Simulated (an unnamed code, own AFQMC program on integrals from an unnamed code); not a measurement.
# GeH2O (singlet): quantum Monte Carlo beside coupled cluster at angle O2–Ge1–H3 = 161.4°, cc-pVDZ

Aim: compute GeH2O (singlet) with auxiliary-field quantum Monte Carlo on the same integrals as coupled cluster, and set the energies side by side.

Method: cc-pVDZ, frozen cores; program: unnamed code, Gaussian basis, and an in-house AFQMC program on its integrals; all values are calculated.

The runs, in order: PBE (unrestricted); r2SCAN (unrestricted); PBE0 (unrestricted); B3LYP (unrestricted); wB97M-V (unrestricted); B2PLYP (unrestricted); CCSD(T) on RHF; CCSDT(Q) on RHF; Phaseless AFQMC, CISD trial on RHF; Phaseless AFQMC, single-determinant trial on RHF; Free-projection AFQMC, CISD trial on RHF; Phaseless AFQMC, CISD trial on RHF; UHF; CCSD(T) on UHF; Phaseless AFQMC, CISD trial on UHF; Phaseless AFQMC, single-determinant trial on UHF; Free-projection AFQMC, CISD trial on UHF; Phaseless AFQMC, CISD trial on UHF.

8 further runs of the same task are left out: 1 for a known fault of the program, 7 that didn't finish.

## (1) What is computed

The geometry derives from a PBE0/def2-TZVP stationary point (not a proven minimum). One angle is set to the value named; bond lengths are kept. No spin-orbit coupling is included. The filled d shell of Ge may be among the frozen orbitals whatever the setting's name suggests; the logs give the count.

4 atoms, charge 0, spin multiplicity 1.

Atoms are counted from 1 here; the program's logs count them from 0.

Bond lengths: Ge1–O2 1.791 Å, Ge1–H3 1.599 Å, O2–H4 0.961 Å. Angles: O2–Ge1–H3 161.4°, Ge1–O2–H4 111.5°.

## (2) PBE (unrestricted)

Contents of in.yaml:

```yaml
crystal:
  periodic: [false, false, false]
  atoms:
    - {symbol: Ge, position_ang: [0.000000, 0.156500, 0.282579]}
    - {symbol: O, position_ang: [0.000000, -0.690232, -1.295194]}
    - {symbol: H, position_ang: [0.000000, 1.322593, 1.376817]}
    - {symbol: H, position_ang: [0.000000, -1.644918, -1.182604]}
basis:
  gaussian: {orbitals: cc-pVDZ}
magnetization: {spin_polarized: true, initial_magnetization: 0}
hamiltonian: {xc: {name: PBE}}
output: {orbitals: {seedname: orbitals}}
```

Started as:

```bash
dft run in.yaml --threads 1 --pin off --events-out ev --progress --plain --max-ram 1382MiB
```

Log:

```text
Functional definition: PBE
  name "PBE"
  cite "Perdew, Burke & Ernzerhof, Phys. Rev. Lett. 77, 3865 (1996) doi:10.1103/PhysRevLett.77.3865"
  parent pbe
  parameter kappa = 0.804
  parameter beta = 0.06672455060314922
  exchange = pbe_x(kappa = kappa, mu = beta*pi^2/3)
  correlation = pbe_c(beta = beta)
626 factors; their error is unknown
mean field evaluation 1: about -58575.8247 eV, gradient 4.3e1 eV
mean field evaluation 2: about -58472.4957 eV, gradient 1.2e2 eV
mean field evaluation 4: about -58580.2662 eV, gradient 1.5e1 eV
mean field evaluation 8: about -58583.0084 eV, gradient 3.1e-1 eV
mean field evaluation 16: about -58582.9948 eV, gradient 5.7e-4 eV
mean field evaluation 32: about -58583.0896 eV, gradient 1.3e-3 eV
mean field evaluation 64: about -58583.0441 eV, gradient 3.8e-1 eV
mean field evaluation 96: about -58582.1450 eV, gradient 6.1e0 eV
mean field evaluation 128: about -58582.6887 eV, gradient 4.1e-4 eV
mean field evaluation 160: about -58583.0663 eV, gradient 2.6e-1 eV
mean field -58583.08957757 eV, -2152.8888329313 hartree, gradient 9.6e-6 eV, S^2 0.538083; 16 other end points of the search recorded, 0 dependent functions left out
reference -58583.08960425 eV, -2152.8888339117 hartree; 21, 21 occupied and 30, 30 virtual orbitals, 626 factors
Total energy: -58583.08960425 eV, -2152.8888339117 hartree
```

It took 4.2 s on 1 thread of AMD EPYC 9R45 (Zen 5), shared host.

From the report: ⟨S²⟩ of the determinant 0.538 (pure singlet: 0.00). The determinant is far from a pure spin state, so its energy mixes those of several spin states (harmless only where they are near-degenerate, as at dissociation).

## (3) r2SCAN (unrestricted)

Edit in.yaml of step 2 so:

```diff
@@ -10,3 +10,2 @@
 magnetization: {spin_polarized: true, initial_magnetization: 0}
-hamiltonian: {xc: {name: PBE}}
-output: {orbitals: {seedname: orbitals}}
+hamiltonian: {xc: {name: r2SCAN}}
```

Launched as before.

Log, cut to the lines that bear on the results:

```text
Functional definition: r2SCAN
  name "r2SCAN"
  cite "Furness, Kaplan, Ning, Perdew & Sun, J. Phys. Chem. Lett. 11, 8208 (2020) doi:10.1021/acs.jpclett.0c02405"
  cite "Furness, Kaplan, Ning, Perdew & Sun, J. Phys. Chem. Lett. 11, 9248 (2020) doi:10.1021/acs.jpclett.0c03077"
  parent r2scan
[...]
626 factors; their error is unknown
[...]
mean field -58592.43823887 eV, -2153.2323898973 hartree, gradient 7.5e-6 eV, S^2 0.711576; 13 other end points of the search recorded, 0 dependent functions left out
reference -58592.43824807 eV, -2153.2323902354 hartree; 21, 21 occupied and 30, 30 virtual orbitals, 626 factors
Total energy: -58592.43824807 eV, -2153.2323902354 hartree
```

Run time: 8.5 s. Hardware: 1 thread of AMD EPYC 9R45 (Zen 5), shared host.

From the report: ⟨S²⟩ of the determinant 0.712 (pure singlet: 0.00). The determinant is far from a pure spin state, so its energy mixes those of several spin states (harmless only where they are near-degenerate, as at dissociation).

## (4) PBE0 (unrestricted)

Edit in.yaml of step 3 so:

```diff
@@ -10,2 +10,3 @@
 magnetization: {spin_polarized: true, initial_magnetization: 0}
-hamiltonian: {xc: {name: r2SCAN}}
+hamiltonian: {xc: {name: PBE0}}
+output: {orbitals: {seedname: orbitals}}
```

The command is unchanged.

Log, cut to the lines that bear on the results:

```text
Functional definition: PBE0
  name "PBE0"
  cite "Adamo & Barone, J. Chem. Phys. 110, 6158 (1999) doi:10.1063/1.478522"
  cite "Perdew, Burke & Ernzerhof, Phys. Rev. Lett. 77, 3865 (1996) doi:10.1103/PhysRevLett.77.3865"
  parent pbe
[...]
542 factors; integrals over basis functions are off by at most 1.4e-3 eV
[...]
mean field -58584.42465412 eV, -2152.9378960896 hartree, gradient 1.3e-5 eV, S^2 0.651686; 8 other end points of the search recorded, 0 dependent functions left out
reference -58584.42467426 eV, -2152.9378968297 hartree; 21, 21 occupied and 30, 30 virtual orbitals, 542 factors
Total energy: -58584.42467426 eV, -2152.9378968297 hartree
```

Run time: 2.4 s. Hardware: 1 thread of AMD EPYC 9R45 (Zen 5), shared host.

From the report: ⟨S²⟩ of the determinant 0.652 (pure singlet: 0.00). The determinant is far from a pure spin state, so its energy mixes those of several spin states (harmless only where they are near-degenerate, as at dissociation).

## (5) B3LYP (unrestricted)

Edit in.yaml of step 4 so:

```diff
@@ -10,3 +10,2 @@
 magnetization: {spin_polarized: true, initial_magnetization: 0}
-hamiltonian: {xc: {name: PBE0}}
-output: {orbitals: {seedname: orbitals}}
+hamiltonian: {xc: {name: B3LYP}}
```

Launched as before.

Log, cut to the lines that bear on the results:

```text
Functional definition: B3LYP
  name "B3LYP"
  cite "Stephens, Devlin, Chabalowski & Frisch, J. Phys. Chem. 98, 11623 (1994) doi:10.1021/j100096a001"
  cite "Becke, Phys. Rev. A 38, 3098 (1988) doi:10.1103/PhysRevA.38.3098"
  cite "Lee, Yang & Parr, Phys. Rev. B 37, 785 (1988) doi:10.1103/PhysRevB.37.785"
  cite "Vosko, Wilk & Nusair, Can. J. Phys. 58, 1200 (1980) doi:10.1139/p80-159"
[...]
542 factors; integrals over basis functions are off by at most 1.4e-3 eV
[...]
mean field -58595.11438997 eV, -2153.3307366365 hartree, gradient 7.8e-6 eV, S^2 0.535273; 8 other end points of the search recorded, 0 dependent functions left out
reference -58595.11456955 eV, -2153.3307432358 hartree; 21, 21 occupied and 30, 30 virtual orbitals, 542 factors
Total energy: -58595.11456955 eV, -2153.3307432358 hartree
```

It took 2.4 s on 1 thread of AMD EPYC 9R45 (Zen 5), shared host.

From the report: ⟨S²⟩ of the determinant 0.535 (pure singlet: 0.00). The determinant is far from a pure spin state, so its energy mixes those of several spin states (harmless only where they are near-degenerate, as at dissociation).

## (6) wB97M-V (unrestricted)

Edit in.yaml of step 5 so:

```diff
@@ -10,2 +10,3 @@
 magnetization: {spin_polarized: true, initial_magnetization: 0}
-hamiltonian: {xc: {name: B3LYP}}
+hamiltonian: {xc: {name: wB97M-V}}
+output: {orbitals: {seedname: orbitals}}
```

Launched as before.

Log, cut to the lines that bear on the results:

```text
Functional definition: wB97M-V
  name "wB97M-V"
  cite "Mardirossian & Head-Gordon, J. Chem. Phys. 144, 214110 (2016) doi:10.1063/1.4952647"
  cite "Becke, J. Chem. Phys. 107, 8554 (1997) doi:10.1063/1.475007"
  cite "Vydrov & Van Voorhis, J. Chem. Phys. 133, 244103 (2010) doi:10.1063/1.3521275"
  # Of w^i u^j: cxij and so on, Table III.
[...]
  gx(w, u) = 1 - cx + cx01*u + cx10*w
  gss(w, u) = css00 + css04*u^4 + css10*w + css20*w^2 + css43*w^4*u^3
  gos(w, u) = cos00 + cos10*w + (cos20 + cos21*u)*w^2 + (cos60 + cos61*u)*w^6
[...]
      + integral(e_c_pw_mod_opposite_spin*gos(b97_w_opposite, b97_u_opposite)) + vv10(b, c)
542 factors; integrals over basis functions are off by at most 1.4e-3 eV
147 factors; integrals over basis functions are off by at most 4.6e-6 eV
[...]
mean field -58589.89893319 eV, -2153.1390721348 hartree, gradient 5.9e-6 eV, S^2 0.545613; 9 other end points of the search recorded, 0 dependent functions left out
reference -58589.89896410 eV, -2153.1390732710 hartree; 21, 21 occupied and 30, 30 virtual orbitals, 542 factors
Total energy: -58589.89896410 eV, -2153.1390732710 hartree
```

Wall time 9.5 s (1 thread of AMD EPYC 9R45 (Zen 5), shared host).

From the report: ⟨S²⟩ of the determinant 0.546 (pure singlet: 0.00). The determinant is far from a pure spin state, so its energy mixes those of several spin states (harmless only where they are near-degenerate, as at dissociation).

## (7) B2PLYP (unrestricted)

Edit in.yaml of step 6 so:

```diff
@@ -10,3 +10,3 @@
 magnetization: {spin_polarized: true, initial_magnetization: 0}
-hamiltonian: {xc: {name: wB97M-V}}
-output: {orbitals: {seedname: orbitals}}
+hamiltonian: {xc: {name: B2PLYP}}
+correlation: {electrons: outside_noble_gas}
```

Same command.

Log, cut to the lines that bear on the results:

```text
Functional definition: B2PLYP
  name "B2PLYP"
  cite "Grimme, J. Chem. Phys. 124, 034108 (2006) doi:10.1063/1.2148954"
  cite "Becke, Phys. Rev. A 38, 3098 (1988) doi:10.1103/PhysRevA.38.3098"
  cite "Lee, Yang & Parr, Phys. Rev. B 37, 785 (1988) doi:10.1103/PhysRevB.37.785"
[...]
542 factors; integrals over basis functions are off by at most 1.4e-3 eV
[...]
mean field -58578.16728647 eV, -2152.7079420700 hartree, gradient 6.8e-6 eV, S^2 0.710163; 8 other end points of the search recorded, 0 dependent functions left out
15 core orbitals not correlated: weight in the atoms' cores, before any rotation towards them, 0.991 or more for the frozen orbitals, at most 0.009 for the correlated occupied ones
reference -58578.16740094 eV, -2152.7079462766 hartree; 6, 6 occupied and 30, 30 virtual orbitals, 542 factors
second order -8.96252146 eV of doubles, -0.00000000 eV of singles
Total energy: -58580.58728173 eV, -2152.7968752555 hartree
```

Wall time 2.4 s (1 thread of AMD EPYC 9R45 (Zen 5), shared host).

From the report: ⟨S²⟩ of the determinant 0.710 (pure singlet: 0.00). The determinant is far from a pure spin state, so its energy mixes those of several spin states (harmless only where they are near-degenerate, as at dissociation).

## (8) CCSD(T) on RHF

Edit in.yaml of step 7 so:

```diff
@@ -9,4 +9,3 @@
   gaussian: {orbitals: cc-pVDZ}
-magnetization: {spin_polarized: true, initial_magnetization: 0}
-hamiltonian: {xc: {name: B2PLYP}}
-correlation: {electrons: outside_noble_gas}
+magnetization: {spin_polarized: false}
+correlation: {method: ccsd_t, electrons: outside_noble_gas, hamiltonian_folder: ham}
```

The command is unchanged.

Log, cut to the lines that bear on the results:

```text
Functional definition: HF
  name "HF"
  cite "Fock, Z. Phys. 61, 126 (1930) doi:10.1007/BF01340294"
  parent pbe
[...]
542 factors; integrals over basis functions are off by at most 1.4e-3 eV
[...]
mean field -58537.97656103 eV, -2151.2309601522 hartree, gradient 1.6e-6 eV, S^2 0.000000; 1 other end points of the search recorded, 0 dependent functions left out; unrestricted orbitals would lower it
determinant -58537.97656103 eV, -2151.2309601522 hartree, with singles and doubles -58546.23296163 eV, -2151.5343772778 hartree
determinant -58535.52645153 eV, -2151.1409202887 hartree, with singles and doubles -58544.05062842 eV, -2151.4541780116 hartree
15 core orbitals not correlated: weight in the atoms' cores, before any rotation towards them, 0.995 or more for the frozen orbitals, at most 0.006 for the correlated occupied ones
reference -58537.97656103 eV, -2151.2309601522 hartree; 6, 6 occupied and 30, 30 virtual orbitals, 542 factors
second order -7.60977731 eV of doubles, -0.00000000 eV of singles
cycle   1  -8.25723697 eV  change   -8.4e-4 eV  update   1.4e-3
[...]
cycle   9  -8.25749648 eV  change    5.2e-7 eV  update   8.2e-6
perturbative correction -0.25269235 eV, -0.0092862726 hartree
Total energy: -58546.48674986 eV, -2151.5437038231 hartree
```

Run time: 0.54 s. Hardware: 1 thread of AMD EPYC 9R45 (Zen 5), shared host.

From the report: correlation -8.5102 eV; T1 0.023; largest double amplitude 0.13.

This run also writes the integrals to the folder ham.

## (9) CCSDT(Q) on RHF

Edit in.yaml of step 8 so:

```diff
@@ -10,2 +10,2 @@
 magnetization: {spin_polarized: false}
-correlation: {method: ccsd_t, electrons: outside_noble_gas, hamiltonian_folder: ham}
+correlation: {method: ccsdt_q, electrons: outside_noble_gas}
```

Launched as before.

Log, cut to the lines that bear on the results:

```text
Functional definition: HF
  name "HF"
  cite "Fock, Z. Phys. 61, 126 (1930) doi:10.1007/BF01340294"
  parent pbe
[...]
955 factors; integrals over basis functions are off by at most 1.4e-7 eV
[...]
mean field -58537.97677427 eV, -2151.2309679886 hartree, gradient 1.2e-6 eV, S^2 0.000000; 1 other end points of the search recorded, 0 dependent functions left out; unrestricted orbitals would lower it
determinant -58537.97677427 eV, -2151.2309679886 hartree, with singles and doubles -58546.23318555 eV, -2151.5343855069 hartree
determinant -58535.52666956 eV, -2151.1409283015 hartree, with singles and doubles -58544.05083863 eV, -2151.4541857366 hartree
15 core orbitals not correlated: weight in the atoms' cores, before any rotation towards them, 0.995 or more for the frozen orbitals, at most 0.006 for the correlated occupied ones
reference -58537.97677427 eV, -2151.2309679886 hartree; 6, 6 occupied and 30, 30 virtual orbitals, 955 factors
second order -7.60981888 eV of doubles, -0.00000000 eV of singles
cycle   1  -7.82482536 eV  change   -2.2e-1 eV  update   1.1e-1
[...]
cycle  26  -8.54143584 eV  change    9.6e-7 eV  update   4.6e-7
perturbative correction -0.03447070 eV, -0.0012667748 hartree
Total energy: -58546.55268081 eV, -2151.5461267410 hartree
```

It took 3.2 s on 1 thread of AMD EPYC 9R45 (Zen 5), shared host.

From the report: correlation -8.5759 eV; T1 0.024; largest double amplitude 0.17.

## (10) Phaseless AFQMC, CISD trial on RHF

It reads the integrals that the CCSD(T) run on this determinant wrote.

Started as:

```bash
afqmc ham --method phaseless --trial cisd --walkers 60 --populations 1 --least-time 40 --time-step 0.005 --steps-per-block 50 --equilibration-blocks 28 --max-blocks 300 --target-error 0.00042 --factor-cut 1e-05 --seed 698 --release-times 0.24,0.51,0.99,1.62,2.4 --release-step 0.03 --release-every 4 --taylor-order 6
```

Log:

```text
orbitals 36  electrons 6 6  factors 278 of 542
reference energy -2151.23096015 Eh
CCSD correlation -0.30345784 Eh in 14 cycles, weight of the determinant in the CISD state 0.8537
energy of the start -2151.534418 Eh
 block  time / (1/Eh)  mean weight  energy / Eh
     1     0.250  0.9987  -2151.530756
     2     0.500  0.9969  -2151.534869
     3     0.750  0.9969  -2151.539171
     4     1.000  1.0003  -2151.535245
     5     1.250  0.9946  -2151.538144
     6     1.500  1.0007  -2151.535860
     7     1.750  1.0016  -2151.545278
     8     2.000  1.0004  -2151.544469
     9     2.250  0.9979  -2151.539558
    10     2.500  1.0012  -2151.548652
    17     4.250  0.9995  -2151.539928
    25     6.250  1.0031  -2151.548009
    33     8.250  0.9991  -2151.541489
    41    10.250  0.9972  -2151.540687
    49    12.250  1.0009  -2151.544158
    57    14.250  1.0026  -2151.539566
    65    16.250  1.0014  -2151.582247
    73    18.250  0.9998  -2151.534321
    81    20.250  0.9992  -2151.540957
    89    22.250  0.9988  -2151.541751
    97    24.250  1.0001  -2151.534804
   105    26.250  1.0002  -2151.541532
   113    28.250  1.0013  -2151.557250
   121    30.250  1.0020  -2151.554385
   129    32.250  0.9974  -2151.538902
   137    34.250  1.0003  -2151.536160
   145    36.250  1.0017  -2151.538185
   153    38.250  1.0010  -2151.548102
   161    40.250  1.0038  -2151.550199
   169    42.250  0.9969  -2151.531893
   177    44.250  1.0033  -2151.541017
   185    46.250  1.0024  -2151.544544
   193    48.250  0.9992  -2151.567423
   201    50.250  1.0016  -2151.568522
   209    52.250  1.0014  -2151.536747
   217    54.250  0.9978  -2151.540475
   225    56.250  0.9976  -2151.550285
   233    58.250  1.0004  -2151.541699
   241    60.250  1.0013  -2151.556109
   249    62.250  1.0008  -2151.545649
   257    64.250  1.0016  -2151.546741
   265    66.250  0.9995  -2151.541111
   273    68.250  1.0002  -2151.551352
   281    70.250  0.9972  -2151.539042
   289    72.250  0.9975  -2151.547633
   297    74.250  1.0019  -2151.536290
   305    76.250  1.0016  -2151.545487
   313    78.250  1.0025  -2151.544329
   321    80.250  1.0035  -2151.535401
blocks merged  error / Eh  count
     1  0.000509  300
     2  0.000604  150
     4  0.000719  75
     8  0.000766  37
    16  0.000912  18
    32  0.000953  9
released: time / (1/Eh)  energy / Eh  error  mean overlap
  0.24  -2151.545698  0.001058  1.0028
  0.51  -2151.545051  0.000967  1.0087
  0.99  -2151.545172  0.000925  1.0214
  1.62  -2151.544558  0.001141  1.0305
  2.40  -2151.545767  0.001703  1.0747
energy -2151.545436 +/- 0.000912 Eh
```

Energy -58546.5339 ± 0.0248 eV. Caveats: constraint bias not in the error; error above the target.

## (11) Phaseless AFQMC, single-determinant trial on RHF

It reads the integrals that the CCSD(T) run on this determinant wrote.

Started as:

```bash
afqmc ham --method phaseless --trial hf --walkers 120 --populations 1 --least-time 40 --time-step 0.005 --steps-per-block 20 --equilibration-blocks 112 --max-blocks 600 --target-error 0.00126 --factor-cut 1e-05 --seed 2887 --taylor-order 6
```

Log:

```text
orbitals 36  electrons 6 6  factors 278 of 542
reference energy -2151.23096015 Eh
CCSD correlation -0.30345784 Eh in 14 cycles, weight of the determinant in the CISD state 0.8537
energy of the start -2151.230960 Eh
 block  time / (1/Eh)  mean weight  energy / Eh
     1     0.100  1.0014  -2151.318233
     2     0.200  1.0020  -2151.373502
     3     0.300  1.0018  -2151.417049
     4     0.400  1.0040  -2151.471480
     5     0.500  1.0031  -2151.458380
     6     0.600  1.0008  -2151.463737
     7     0.700  1.0026  -2151.483818
     8     0.800  1.0031  -2151.474432
     9     0.900  1.0027  -2151.470875
    10     1.000  1.0026  -2151.487237
    18     1.800  1.0003  -2151.481471
    35     3.500  0.9981  -2151.494186
    52     5.200  0.9986  -2151.523683
    69     6.900  0.9981  -2151.544241
    86     8.600  1.0009  -2151.513112
   103    10.300  0.9994  -2151.542264
   120    12.000  1.0010  -2151.555856
   137    13.700  1.0010  -2151.550374
   154    15.400  0.9995  -2151.578158
   171    17.100  1.0018  -2151.545527
   188    18.800  0.9990  -2151.531437
   205    20.500  1.0012  -2151.593274
   222    22.200  0.9997  -2151.515584
   239    23.900  1.0016  -2151.517276
   256    25.600  1.0009  -2151.611125
   273    27.300  1.0009  -2151.501933
   290    29.000  0.9976  -2151.536393
   307    30.700  0.9990  -2151.546604
   324    32.400  1.0006  -2151.615473
   341    34.100  1.0022  -2151.712184
   358    35.800  0.9979  -2151.539735
   375    37.500  0.9992  -2151.579033
   392    39.200  1.0012  -2151.551512
   409    40.900  1.0044  -2151.684368
   426    42.600  1.0005  -2151.517406
   443    44.300  1.0017  -2151.567608
   460    46.000  1.0017  -2151.527764
   477    47.700  0.9970  -2151.535197
   494    49.400  0.9991  -2151.557729
   511    51.100  1.0026  -2151.615696
   528    52.800  0.9991  -2151.512515
   545    54.500  1.0019  -2151.520127
   562    56.200  1.0009  -2151.502001
   579    57.900  0.9981  -2151.621258
   596    59.600  0.9982  -2151.519092
   613    61.300  1.0020  -2151.536200
   630    63.000  1.0003  -2151.565645
   647    64.700  1.0000  -2151.545768
   664    66.400  0.9978  -2151.490271
   681    68.100  1.0017  -2151.552110
   698    69.800  0.9989  -2151.522556
blocks merged  error / Eh  count
     1  0.001653  600
     2  0.002229  300
     4  0.003010  150
     8  0.003975  75
    16  0.005038  37
    32  0.006525  18
    64  0.006587  9
energy -2151.554361 +/- 0.006525 Eh
```

Energy -58546.7767 ± 0.1776 eV. The run doesn't count as converged. Caveats: constraint bias not in the error; error not settled; error above the target.

## (12) Free-projection AFQMC, CISD trial on RHF

It reads the integrals that the CCSD(T) run on this determinant wrote.

Started as:

```bash
afqmc ham --method free --trial cisd --walkers 60 --time-step 0.03 --max-blocks 80 --target-error 0.00042 --factor-cut 1e-05 --seed 2652 --times 0,0.21,0.42,0.81,1.2,1.8,2.4,3 --taylor-order 8
```

Log:

```text
orbitals 36  electrons 6 6  factors 278 of 542
reference energy -2151.23096015 Eh
CCSD correlation -0.30345784 Eh in 14 cycles, weight of the determinant in the CISD state 0.8537
repeat  energy at the last time / Eh  error
    10  -2151.542318  0.003050
    20  -2151.542099  0.001833
    30  -2151.541586  0.001458
    40  -2151.543073  0.001353
    50  -2151.543971  0.001319
    60  -2151.545028  0.001233
    70  -2151.544876  0.001145
    80  -2151.545102  0.001040
time / (1/Eh)  energy / Eh  error  mean overlap
  0.00  -2151.535459  0.000655  1.1724
  0.21  -2151.540560  0.000586  1.1690
  0.42  -2151.542359  0.000474  1.1691
  0.81  -2151.542956  0.000587  1.1735
  1.20  -2151.545158  0.000657  1.1491
  1.80  -2151.544140  0.000694  1.1587
  2.40  -2151.545930  0.000871  1.1460
  3.00  -2151.545102  0.001040  1.1569
energy -2151.545102 +/- 0.001040 Eh
```

Energy -58546.5248 ± 0.0283 eV. Caveats: remainder of the start not in the error; error above the target.

(Continued in part 2 of 2.)
